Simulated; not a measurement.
# HfNiS4: what a guessed cell relaxes into, part 2 of 3

Aim: relax a trial structure of HfNiS4 and see where it ends.

DFT PBE, scalar-relativistic, plane waves, PAW. Earlier steps stand in the parts before.

## 3. A loose first relaxation

input.yaml

```yaml
crystal:
  lattice:
    - [5.76749243, 0.0, 0.0]
    - [-2.88374621, 4.99479496, 0.0]
    - [0.0, 0.0, 4.21855553]
  atoms:
    - { symbol: Hf, position: [0.33333333, 0.66666667, 0.0] }
    - { symbol: Ni, position: [0.66666667, 0.33333333, 0.0], spin: 2.0 }
    - { symbol: S, position: [0.0, 0.0, 0.0] }
    - { symbol: S, position: [0.33347933, 0.16673967, 0.5] }
    - { symbol: S, position: [0.83326033, 0.16673967, 0.5] }
    - { symbol: S, position: [0.83326033, 0.66652067, 0.5] }
basis:
  ecutwfc: 420
kpoints:
  mp_grid: { grid: [3, 3, 4] }
hamiltonian:
  xc: pbe
scf:
  occupations: { method: gaussian, width: 0.1 }
  lower_state_search: "off"
output:
  forces: true
  stress: true
  eigenvalues: true
  populations: true
magnetization:
  spin_polarized: true
relax:
  adjacent_minimum: "off"
  f_tol: 0.04
  max_steps: 70
  cell: { stress_tol: 0.4 }
```

The run is started by

```
> dft run input.yaml --threads 1 --pin off --max-ram 2560MiB --backend cpu --events-out ev --progress --plain --runs-dir out
```

Log:

```text
Warning: RAYON_NUM_THREADS=1 ignored (pool sized by the plan → 1); use --threads N
Engine: dft, aarch64-unknown-linux-gnu
Pseudopotentials: kind: paw
Pseudopotential: Hf, paw, valence charge 26, recommended cutoff 420 eV (normal), Hf.paw
Pseudopotential: Ni, paw, valence charge 18, recommended cutoff 420 eV (normal), Ni.paw
Pseudopotential: S, paw, valence charge 6, recommended cutoff 420 eV (normal), S.paw
Functional definition: PBE
  parameter kappa = 0.804
  parameter beta = 0.06672455060314922
  exchange = pbe_x(kappa = kappa, mu = beta*pi^2/3)
  correlation = pbe_c(beta = beta)
Crystal: 6 atoms, lattice volume = 121.526 Å³
Basis set: ecut = 420 eV, 2379 PW (Γ), exchange–correlation on 80×80×60 points (8 copies of the dense FFT grid, shifted against one another)
Bands: 42, of which v1, the nominal top of the filled ones, is band 34 counted from 1 (33 counted from 0)
Symmetry: 12 space group operations
Space group: P-6m2 (ITA 187), of the structure as read, at distance tolerance 5.0e-5 Å
Magnetic group: BNS 187.209 (UNI 1439), of the structure as read, at distance tolerance 5.0e-5 Å
k-points: 9 of 36 (time reversal used)
Non-local potential: Hf, projectors of the file, l = 0: 3, l = 1: 2, l = 2: 2, l = 3: 3
Non-local potential: Ni, projectors of the file, l = 0: 3, l = 1: 2, l = 2: 3, l = 3: 1
Non-local potential: S, projectors of the file, l = 0: 2, l = 1: 2, l = 2: 2
PAW form: soft (Blöchl's): semilocal exchange-correlation on the pseudo side does not see the compensation charge
PAW one-centre angular grid: Hf, 590 points (default); XC on 64 Gauss nodes
PAW one-centre angular grid: Ni, 590 points (default); XC on 64 Gauss nodes
PAW one-centre angular grid: S, 110 points (default); XC on 64 Gauss nodes
Initial density: superposition of atomic densities (chi_scale 0.1, normalization cell, long waves kept (reshape's long-wave potential 0.02 eV rms))
Starting moments: Σ|m| = 2 μB on 1 of 6 sites
Initial wavefunctions: pseudopotential atomic-orbital guess
Functional: x = pbe(κ = 0.804, μ = 0.2195149727645171), c = pbe(β = 0.06672455060314922)
SCF iter   1: F=—  HF=-25171.125634 eV  |F-HF|=—  |Δ(HF+E_count)|=         —  Δρ=2.49e-1 (↑1.72e-1 ↓2.49e-1)  dr2=2.80e2  dr2_m=1.80e0  M=2.716 μB ∫|m|=3.642 μB  β_m=0.30  ethr=3.10e-3  ⟨swp⟩=5.4  Hψ=2526  notcnv=0
preconditioner: auto → Kerker (q_TF=auto, 2.477 Å⁻¹)  [metal: Δε(μ)=0.023 eV  Ē_g=9.048 eV  σ=0.100 eV  W_gap=0.13  n_scr=26 (ndim 8)  ℏωp=24.3 eV  f_vac=0.000  D(μ)=13.29/eV (n_scr^D=154)]
spin=Collinear: Kerker preconditioning applied to the charge; magnetization (m = ρ↑ − ρ↓) channel mixes plain (no charge-response kernel on spin).
SCF iter   2: F=—  HF=-25185.704519 eV  |F-HF|=—  |Δ(HF+E_count)|=    1.46e1  Δρ=2.63e-1 (↑8.16e-2 ↓2.63e-1)  dr2=9.71e1  dr2_m=9.88e0  M=0.095 μB ∫|m|=0.169 μB  β_m=0.30  ethr=3.10e-3  ⟨swp⟩=4.0  Hψ=2349  notcnv=0  defer=20
preconditioner: auto → Resta (q_TF=auto, 2.477 Å⁻¹)  ε∞=6.9  [insulator: Δε(μ)=0.132 eV  Ē_g=10.018 eV  σ=0.100 eV  W_gap=0.62  n_scr=26 (ndim 8)  ℏωp=24.3 eV  f_vac=0.000  D(μ)=3.76/eV (n_scr^D=26)  ε∞_Penn≈6.9]
spin=Collinear: Resta preconditioning applied to the charge; magnetization (m = ρ↑ − ρ↓) channel mixes plain (no charge-response kernel on spin).
SCF iter   3: F=—  HF=-25167.921791 eV  |F-HF|=—  |Δ(HF+E_count)|=    1.78e1  Δρ=1.80e-1 (↑2.01e-2 ↓1.80e-1)  dr2=3.92e1  dr2_m=8.17e0  M=0.235 μB ∫|m|=0.295 μB  β_m=0.30  ethr=3.10e-3  ⟨swp⟩=3.4  Hψ=1957  notcnv=0  defer=48
SCF iter   4: F=—  HF=-25163.974323 eV  |F-HF|=—  |Δ(HF+E_count)|=    3.95e0  Δρ=5.04e-2 (↑5.04e-2 ↓3.37e-2)  dr2=1.56e0  dr2_m=1.79e0  M=1.095 μB ∫|m|=1.536 μB  β_m=0.30  ethr=3.10e-3  ⟨swp⟩=3.1  Hψ=1809  notcnv=0  defer=44
SCF iter   5: F=—  HF=-25164.361211 eV  |F-HF|=—  |Δ(HF+E_count)|=   3.87e-1  Δρ=1.16e-1 (↑2.78e-2 ↓1.16e-1)  dr2=1.07e1  dr2_m=5.61e0  M=0.639 μB ∫|m|=0.829 μB  β_m=0.30  ethr=2.30e-3  ⟨swp⟩=2.2  Hψ=1390  notcnv=0  defer=42
SCF iter   6: F=—  HF=-25163.974486 eV  |F-HF|=—  |Δ(HF+E_count)|=   3.87e-1  Δρ=6.31e-2 (↑3.99e-2 ↓6.31e-2)  dr2=2.14e0  dr2_m=2.82e0  M=0.538 μB ∫|m|=1.342 μB  β_m=0.30  ethr=2.30e-3  ⟨swp⟩=2.9  Hψ=1185  notcnv=0  defer=40
SCF iter   7: F=—  HF=-25163.855375 eV  |F-HF|=—  |Δ(HF+E_count)|=   1.19e-1  Δρ=4.84e-2 (↑4.84e-2 ↓1.13e-2)  dr2=2.27e0  dr2_m=9.37e-1  M=1.217 μB ∫|m|=1.942 μB  β_m=0.30  ethr=2.30e-3  ⟨swp⟩=2.7  Hψ=988  notcnv=0  defer=38
SCF iter   8: F=—  HF=-25163.830166 eV  |F-HF|=—  |Δ(HF+E_count)|=   2.52e-2  Δρ=4.78e-2 (↑4.78e-2 ↓2.23e-2)  dr2=8.14e-1  dr2_m=1.36e0  M=1.214 μB ∫|m|=1.862 μB  β_m=0.30  ethr=2.30e-3  ⟨swp⟩=1.3  Hψ=876  notcnv=0  defer=34
SCF iter   9: F=—  HF=-25163.941217 eV  |F-HF|=—  |Δ(HF+E_count)|=   1.11e-1  Δρ=4.69e-2 (↑3.59e-2 ↓4.69e-2)  dr2=1.69e-1  dr2_m=1.90e0  M=0.901 μB ∫|m|=1.432 μB  β_m=0.30  ethr=1.20e-3  ⟨swp⟩=1.6  Hψ=822  notcnv=0  defer=36
SCF iter  10: F=—  HF=-25164.082989 eV  |F-HF|=—  |Δ(HF+E_count)|=   1.42e-1  Δρ=5.04e-2 (↑2.57e-2 ↓5.04e-2)  dr2=7.74e-1  dr2_m=1.61e0  M=0.741 μB ∫|m|=1.207 μB  β_m=0.30  ethr=2.48e-4  ⟨swp⟩=1.4  Hψ=847  notcnv=0  defer=39
SCF iter  11: F=—  HF=-25164.144213 eV  |F-HF|=—  |Δ(HF+E_count)|=   6.12e-2  Δρ=3.30e-2 (↑2.12e-2 ↓3.30e-2)  dr2=1.95e-1  dr2_m=8.16e-1  M=0.774 μB ∫|m|=1.211 μB  β_m=0.30  ethr=2.48e-4  ⟨swp⟩=1.5  Hψ=887  notcnv=0  defer=39
Mixer restart at iter 11: flushing history
spin-set hold released at iteration 11 (the charge has settled, or the pull on large starting moments outlasts its swing): the magnetisation degrees of freedom join the quasi-Newton model from the next iteration; the mixer history was flushed
SCF iter  12: F=—  HF=-25164.234652 eV  |F-HF|=—  |Δ(HF+E_count)|=   9.04e-2  Δρ=2.75e-2 (↑2.75e-2 ↓9.41e-3)  dr2=1.46e0  dr2_m=1.01e-1  M=1.013 μB ∫|m|=1.494 μB  β_m=0.31  ethr=2.48e-4  ⟨swp⟩=2.5  Hψ=1002  notcnv=0  defer=39
SCF iter  13: F=—  HF=-25164.480764 eV  |F-HF|=—  |Δ(HF+E_count)|=   2.46e-1  Δρ=6.57e-2 (↑3.21e-3 ↓6.57e-2)  dr2=4.85e0  dr2_m=1.20e0  M=0.550 μB ∫|m|=0.816 μB  β_m=0.03  ethr=2.48e-4  ⟨swp⟩=2.1  Hψ=1592  notcnv=0  defer=42  recentre
SCF iter  14: F=—  HF=-25164.202035 eV  |F-HF|=—  |Δ(HF+E_count)|=   2.79e-1  Δρ=2.23e-2 (↑1.71e-2 ↓2.23e-2)  dr2=4.83e-2  dr2_m=4.33e-1  M=0.765 μB ∫|m|=1.155 μB  β_m=0.03  ethr=2.48e-4  ⟨swp⟩=2.7  Hψ=1545  notcnv=0  defer=40
SCF iter  15: F=—  HF=-25164.317435 eV  |F-HF|=—  |Δ(HF+E_count)|=   1.15e-1  Δρ=4.57e-2 (↑5.05e-3 ↓4.57e-2)  dr2=1.93e0  dr2_m=7.06e-1  M=0.619 μB ∫|m|=0.913 μB  β_m=0.03  ethr=7.10e-5  ⟨swp⟩=2.1  Hψ=1538  notcnv=0  defer=38  recentre
SCF iter  16: F=—  HF=-25164.353713 eV  |F-HF|=—  |Δ(HF+E_count)|=   3.63e-2  Δρ=4.42e-2 (↑1.91e-3 ↓4.42e-2)  dr2=2.20e0  dr2_m=5.63e-1  M=0.616 μB ∫|m|=0.865 μB  β_m=0.03  ethr=7.10e-5  ⟨swp⟩=1.3  Hψ=785  notcnv=0  defer=40
SCF iter  17: F=—  HF=-25164.270017 eV  |F-HF|=—  |Δ(HF+E_count)|=   8.37e-2  Δρ=1.52e-2 (↑9.51e-3 ↓1.52e-2)  dr2=5.88e-2  dr2_m=1.70e-1  M=0.688 μB ∫|m|=0.961 μB  β_m=0.05  ethr=7.10e-5  ⟨swp⟩=2.4  Hψ=1433  notcnv=0  defer=40
SCF iter  18: F=—  HF=-25164.298400 eV  |F-HF|=—  |Δ(HF+E_count)|=   2.84e-2  Δρ=9.42e-3 (↑4.33e-3 ↓9.42e-3)  dr2=4.61e-2  dr2_m=5.14e-2  M=0.623 μB ∫|m|=0.807 μB  β_m=0.14  ethr=7.10e-5  ⟨swp⟩=2.0  Hψ=1013  notcnv=0  defer=42
SCF iter  19: F=—  HF=-25164.306223 eV  |F-HF|=—  |Δ(HF+E_count)|=   7.82e-3  Δρ=6.09e-3 (↑2.47e-3 ↓6.09e-3)  dr2=2.87e-2  dr2_m=1.86e-2  M=0.585 μB ∫|m|=0.718 μB  β_m=0.57  ethr=6.78e-5  ⟨swp⟩=2.0  Hψ=774  notcnv=0  defer=42
SCF iter  20: F=—  HF=-25164.322151 eV  |F-HF|=—  |Δ(HF+E_count)|=   1.59e-2  Δρ=4.83e-3 (↑2.84e-3 ↓4.83e-3)  dr2=6.47e-2  dr2_m=2.92e-3  M=0.567 μB ∫|m|=0.614 μB  β_m=0.78  ethr=4.22e-5  ⟨swp⟩=2.1  Hψ=911  notcnv=0  defer=42
SCF iter  21: F=—  HF=-25164.323888 eV  |F-HF|=—  |Δ(HF+E_count)|=   1.74e-3  Δρ=3.87e-3 (↑7.41e-4 ↓3.87e-3)  dr2=2.76e-2  dr2_m=2.89e-3  M=0.600 μB ∫|m|=0.629 μB  β_m=0.79  ethr=4.22e-5  ⟨swp⟩=1.4  Hψ=779  notcnv=0  defer=42
SCF iter  22: F=—  HF=-25164.324145 eV  |F-HF|=—  |Δ(HF+E_count)|=   2.58e-4  Δρ=1.42e-3 (↑4.02e-4 ↓1.42e-3)  dr2=1.61e-3  dr2_m=8.70e-4  M=0.573 μB ∫|m|=0.596 μB  β_m=0.89  ethr=4.06e-5  ⟨swp⟩=1.6  Hψ=785  notcnv=0  defer=40
SCF iter  23: F=—  HF=-25164.324744 eV  |F-HF|=—  |Δ(HF+E_count)|=   5.99e-4  Δρ=9.34e-4 (↑9.34e-4 ↓3.33e-4)  dr2=1.67e-3  dr2_m=1.53e-4  M=0.542 μB ∫|m|=0.565 μB  β_m=0.95  ethr=2.36e-6  ⟨swp⟩=2.0  Hψ=1120  notcnv=0  defer=40
SCF iter  24: F=—  HF=-25164.324809 eV  |F-HF|=—  |Δ(HF+E_count)|=   6.51e-5  Δρ=1.53e-4 (↑1.53e-4 ↓1.36e-4)  dr2=3.70e-5  dr2_m=1.36e-5  M=0.513 μB ∫|m|=0.541 μB  β_m=0.82  ethr=2.36e-6  ⟨swp⟩=2.0  Hψ=1062  notcnv=0  defer=40
SCF iter  25: F=—  HF=-25164.324859 eV  |F-HF|=—  |Δ(HF+E_count)|=   5.05e-5  Δρ=5.76e-4 (↑5.76e-4 ↓4.84e-4)  dr2=1.21e-3  dr2_m=6.68e-6  M=0.501 μB ∫|m|=0.535 μB  β_m=0.82  ethr=5.45e-8  ⟨swp⟩=2.0  Hψ=1372  notcnv=0  defer=40
SCF iter  26: F=—  HF=-25164.324814 eV  |F-HF|=—  |Δ(HF+E_count)|=   4.57e-5  Δρ=5.71e-5 (↑5.71e-5 ↓2.91e-5)  dr2=4.64e-6  dr2_m=1.36e-6  M=0.498 μB ∫|m|=0.535 μB  β_m=0.91  ethr=5.45e-8  ⟨swp⟩=2.0  Hψ=1317  notcnv=0  defer=40
SCF iter  27: F=—  HF=-25164.324817 eV  |F-HF|=—  |Δ(HF+E_count)|=   3.13e-6  Δρ=2.84e-5 (↑2.84e-5 ↓2.52e-5)  dr2=2.51e-6  dr2_m=1.30e-7  M=0.495 μB ∫|m|=0.534 μB  β_m=0.87  ethr=6.82e-9  ⟨swp⟩=2.1  Hψ=1075  notcnv=0  defer=40
SCF iter  28: F=—  HF=-25164.324817 eV  |F-HF|=—  |Δ(HF+E_count)|=   2.08e-7  Δρ=2.09e-5 (↑2.06e-5 ↓2.09e-5)  dr2=1.92e-6  dr2_m=7.87e-9  M=0.494 μB ∫|m|=0.534 μB  β_m=0.83  ethr=3.69e-9  ⟨swp⟩=2.1  Hψ=916  notcnv=0  defer=40
SCF iter  29: F=—  HF=-25164.324817 eV  |F-HF|=—  |Δ(HF+E_count)|=   5.26e-8  Δρ=9.70e-6 (↑9.66e-6 ↓9.70e-6)  dr2=4.04e-7  dr2_m=2.16e-9  M=0.494 μB ∫|m|=0.534 μB  β_m=0.67  ethr=2.83e-9  ⟨swp⟩=1.0  Hψ=715  notcnv=0  defer=40
iter 30 did not close the SCF: its close was put off for a magnetic moment that had not settled (scf_convergence_deferred on its scf_iter line)
SCF iter  30: F=-25164.324817 eV  HF=-25164.324817 eV  |F-HF|=2.72e-9  |Δ(HF+E_count)|=   1.64e-8  Δρ=1.16e-6 (↑1.16e-6 ↓8.60e-7)  dr2=3.80e-9  dr2_m=3.24e-10  M=0.494 μB ∫|m|=0.534 μB  β_m=0.72  ethr=1.47e-10  ⟨swp⟩=8.1  Hψ=2934  notcnv=0
SCF iter  31: F=-25164.324817 eV  HF=-25164.324817 eV  |F-HF|=2.63e-9  |Δ(HF+E_count)|=  9.64e-10  Δρ=7.96e-7 (↑7.42e-7 ↓7.96e-7)  dr2=2.87e-9  dr2_m=4.85e-11  M=0.494 μB ∫|m|=0.534 μB  ethr=5.58e-12  ⟨swp⟩=1.5  Hψ=2060  notcnv=0
SCF 1 converged in 31 iterations: F = -25164.324817 eV  dr2 = 2.87e-9
relax step   1: F+E_penalty+E_count = -25164.32481695 eV  Δ(F+E_penalty+E_count) = +0.000e0 eV  max|allowed force component| = 1.122e0 eV/Å  Δτ_max = 0.0000 Å  P = -13.755 GPa  Ω = 121.526 Å³  (31 SCF iters, dr2 threshold 1.00e-7 eV, accepted)
[... from here on, the SCF cycles and remarks between the steps are left out ...]
relax step   2: F+E_penalty+E_count = -25165.60391487 eV  Δ(F+E_penalty+E_count) = -1.279e0 eV  max|allowed force component| = 2.836e-1 eV/Å  Δτ_max = 0.0828 Å  P = -8.290 GPa  Ω = 106.709 Å³  energy of the carried Pulay correction = +1.576e-3 eV  (14 SCF iters, dr2 threshold 6.00e-7 eV, accepted)
relax step   3: F+E_penalty+E_count = -25166.00045514 eV  Δ(F+E_penalty+E_count) = -3.965e-1 eV  max|allowed force component| = 1.359e-1 eV/Å  Δτ_max = 0.0232 Å  P = -1.388 GPa  Ω = 97.691 Å³  energy of the carried Pulay correction = +2.639e-3 eV  (14 SCF iters, dr2 threshold 6.00e-7 eV, accepted)
relax step   4: F+E_penalty+E_count = -25166.22075471 eV  Δ(F+E_penalty+E_count) = -2.203e-1 eV  max|allowed force component| = 1.381e-1 eV/Å  Δτ_max = 0.0106 Å  P = +2.349 GPa  Ω = 95.060 Å³  energy of the carried Pulay correction = +2.966e-3 eV  (17 SCF iters, dr2 threshold 6.00e-7 eV, accepted)
relax step   5: F+E_penalty+E_count = -25166.50981241 eV  Δ(F+E_penalty+E_count) = -2.891e-1 eV  max|allowed force component| = 7.375e-1 eV/Å  Δτ_max = 0.0268 Å  P = +3.478 GPa  Ω = 95.596 Å³  energy of the carried Pulay correction = +2.899e-3 eV  (15 SCF iters, dr2 threshold 6.00e-7 eV, accepted)
relax step   6: F+E_penalty+E_count = -25166.70887736 eV  Δ(F+E_penalty+E_count) = -1.991e-1 eV  max|allowed force component| = 3.677e-1 eV/Å  Δτ_max = 0.0395 Å  P = +1.549 GPa  Ω = 98.772 Å³  energy of the carried Pulay correction = +2.507e-3 eV  (19 SCF iters, dr2 threshold 6.00e-7 eV, accepted)
relax step   7: F+E_penalty+E_count = -25166.73845602 eV  Δ(F+E_penalty+E_count) = -2.958e-2 eV  max|allowed force component| = 1.618e-1 eV/Å  Δτ_max = 0.0239 Å  P = -0.165 GPa  Ω = 101.012 Å³  energy of the carried Pulay correction = +2.237e-3 eV  (15 SCF iters, dr2 threshold 6.00e-7 eV, accepted)
relax step   8: F+E_penalty+E_count = -25166.73922678 eV  Δ(F+E_penalty+E_count) = -7.708e-4 eV  max|allowed force component| = 1.211e-1 eV/Å  Δτ_max = 0.0193 Å  P = +0.362 GPa  Ω = 101.424 Å³  energy of the carried Pulay correction = +2.188e-3 eV  (10 SCF iters, dr2 threshold 6.00e-7 eV, accepted)
relax step   9: F+E_penalty+E_count = -25166.74147347 eV  Δ(F+E_penalty+E_count) = -2.247e-3 eV  max|allowed force component| = 1.313e-2 eV/Å  Δτ_max = 0.0091 Å  P = +0.037 GPa  Ω = 101.154 Å³  energy of the carried Pulay correction = +2.220e-3 eV  (9 SCF iters, dr2 threshold 6.00e-7 eV, accepted)
relax step  10: F+E_penalty+E_count = -25166.73984062 eV  Δ(F+E_penalty+E_count) = +1.633e-3 eV  max|allowed force component| = 1.294e-2 eV/Å  Δτ_max = 0.0000 Å  P = +0.047 GPa  Ω = 101.154 Å³  stress off target by 1.57e-1 GPa  SCF on the basis re-selected at this cell (its energy is not comparable with the rows above)  (9 SCF iters)
basis re-selected at this cell: Δ(F+E_penalty+E_count) = +1.633e-3 eV, ΔP = +0.010 GPa vs the last step (what re-selecting the basis moved, of the pressure what is left beyond the Pulay correction that the steps carried, after the strain that the cell walked since its last selection, with what the two solves' SCF thresholds leave and, on support functions, any second-order correction that the steps lacked; it is no measure of the basis error at this ecutwfc). The dense FFT grid was sized anew with the basis: this SCF ran on 45×45×24 points, the steps before it on 40×40×30, so part of this shift can come from that change (see relax.cell in the input reference). This SCF's stress stands 1.57e-1 GPa from its target on what of the cell is left free (relax.cell.stress_tol is 4.00e-1 GPa) and its largest allowed force component is 1.29e-2 eV/Å (relax.f_tol is 4.00e-2 eV/Å): within both
SCF converged after 9 iterations
Magnetization: -0.0000 μB (34.0000 up, 34.0000 down)
Absolute magnetization: 0.0000 μB (∫|ρ↑−ρ↓|, with the PAW one-centre terms)
Spin contamination: 0.0000 ħ² per cell (⟨S²⟩ above its minimum at these occupations)
Per-site moments (μB) at R_I (Å): [(5.1393759763446184e-8, 1.3285212484707378), (-7.349518197957349e-7, 0.9345312346454336), (1.5497066940403858e-8, 1.0221472914263672), (-1.4239322287292135e-7, 0.9345312346454338), (-1.4239322296165406e-7, 0.9345312346454336), (-1.4239322299886284e-7, 0.9345312346454338)]
Free energy (F): -25166.739841 eV
Harris-Foulkes:  -25166.739841 eV  (|F-HF|=1.16e-10)
Internal energy: -25166.718470 eV  (E = F + TS)
E sigma→0 (E₀):  -25166.729155 eV
Entropy (-TS):   -0.021370 eV (-3.562 meV/atom)
Fermi energy:    12.805277 eV
--- Per-component energies (eV) ---
  E_band       = -470.393317
  E_kinetic    = 1126.546223
  E_local      = -11744.154236  (includes V_loc(G=0)·N_el)
  E_nonlocal   = -494.577848
  E_hartree    = 5239.010937
  E_xc         = -770.821879
  E_vxc        = -722.543514  (∫ρ·V_xc dr)
  E_paw        = -10954.183559  (= ΣΔE_a)
  E_vpaw       = 886.313824  (= ΣTr[D̂ρ^β])
  E_aug_tail   = 0.000460  (compensation charges beyond the density's cutoff)
  E_ewald      = -7568.538569
  E_smearing   = -0.021370  (= −TS)
  E_closure    = 0.000000  (closes the sum)
  Σ components = -25166.739841   (vs F -25166.739841, Δ=0.00e0)
--- Forces (eV/Å), atoms counted from 1 ---
  atom   1  Hf     0.00000000    -0.00000000     0.00000000
  atom   2  Ni     0.00000000     0.00000000     0.00000000
  atom   3  S      0.00000000     0.00000000     0.00000000
  atom   4  S      0.01120934     0.00647172     0.00000000
  atom   5  S     -0.01120934     0.00647172     0.00000000
  atom   6  S     -0.00000000    -0.01294344     0.00000000
  max |Σ_I F_I| component: 1.12e-16 eV/Å
--- Stress (GPa, compression-positive) ---
        0.148943      -0.000000       0.000000
       -0.000000       0.148943       0.000000
        0.000000       0.000000      -0.156652
  P = ⅓ Tr σ = 0.0471 GPa (0.471 kbar)
--- Band table (eV; the first three rows and the last of 18) ---
  k-point 0 ↑: bands = ["-91.3450", "-52.0454", "-51.5975", "-51.5975", "-51.3593", "-20.0254", "-20.0254", "-19.4317", "-4.4250", "-1.4164", "-1.4137", "-1.3323", "-1.3323", "-1.2962", "-1.2962", "-1.2506", "-0.9909", "-0.9909", "-0.3856", "6.0362", "6.0362", "7.4496", "8.3031", "8.5998", "8.5998", "9.3212", "9.3212", "9.8731", "10.1235", "11.6271", "11.6443", "11.6443", "12.6616", "12.7199", "12.7199", "12.9011", "12.9011", "12.9087", "14.3799", "14.3799", "14.8944", "14.8944"]
[... 3 lines left out ...]
--- Relaxed structure (9 steps of the walk, 9 accepted, 1 SCFs on fresh bases) ---
  F+E_penalty+E_count = -25166.73984062 eV   max|allowed force component| = 1.294e-2 eV/Å   (the final SCF, on the basis selected at the relaxed cell)
  cell:  # Å, volume = 101.1545 Å³
    - [6.022196993239209, -3.0142363541649907e-9, 0.0]
    - [-3.0110984940092, 5.215375584246536, 0.0]
    - [0.0, 0.0, 3.2206575720502735]
  atoms:
    - { symbol: Hf, position: [0.3333333333333334, 0.6666666666666667, 0.0] }
    - { symbol: Ni, position: [0.6666666666666667, 0.33333333333333337, 0.0] }
    - { symbol: S, position: [-1.3160158187608587e-17, 1.930016400842214e-17, 0.0] }
    - { symbol: S, position: [0.3611141725638726, 0.1805570862819363, 0.5] }
    - { symbol: S, position: [0.8194429137180639, 0.18055708628193634, 0.5] }
    - { symbol: S, position: [0.8194429137180639, 0.6388858274361274, 0.5] }
--- Löwdin populations: 6 sites ---
  site symbol       q [e]    m [muB]
     0     Hf     25.4170     0.0000
     1     Ni     17.4180    -0.0000
     2      S      5.9809     0.0000
     3      S      6.1659    -0.0000
     4      S      6.1659    -0.0000
     5      S      6.1659    -0.0000
  spilling = 0.010097 (of n_electrons = 68.000000)
```

Run time: 3.6 min. Hardware: 1 thread of Arm Neoverse V1, shared host; peak memory 0.41 GiB.

Step by step:

```
step  energy from step 1 (eV/cell)  largest force component (eV/Å)  pressure (GPa)  volume (Å³)
   1                        0.0000                          1.1220          -13.76       121.53
   2                       -1.2791                          0.2836           -8.29       106.71
   3                       -1.6756                          0.1359           -1.39        97.69
   4                       -1.8959                          0.1381            2.35        95.06
   5                       -2.1850                          0.7375            3.48        95.60
   6                       -2.3841                          0.3677            1.55        98.77
   7                       -2.4136                          0.1618           -0.16       101.01
   8                       -2.4144                          0.1211            0.36       101.42
   9                       -2.4167                          0.0131            0.04       101.15
  10                       -2.4150                          0.0129            0.05       101.15
```

Step 1 is the start. Step 10 repeats the geometry before it on a plane-wave basis chosen anew for that cell, so its energy need not be comparable with the rows above.

|  | before | after | change |
| --- | --- | --- | --- |
| a (Å) | 5.767 | 6.022 | +4.4 % |
| b (Å) | 5.767 | 6.022 | +4.4 % |
| c (Å) | 4.219 | 3.221 | -23.7 % |
| volume (Å³/atom) | 20.25 | 16.86 | -16.8 % |
| shortest distance (Å) | 2.687 | 2.266 | -15.7 % |
| space group (0.01 Å) | P-6m2 | P-6m2 | same |

The run keeps the 12 symmetry operations of the start, so it could not have lowered the symmetry.

By site:

| atom | Löwdin electrons |
| --- | --- |
| Hf1 | 25.42 |
| Ni2 | 17.42 |
| S3 | 5.98 |
| S4 | 6.17 |
| S5 | 6.17 |
| S6 | 6.17 |

The Löwdin counts miss 0.69 of the 68 electrons, which the atomic orbitals do not span, so they are no charges.

(Continued in part 3 of 3.)
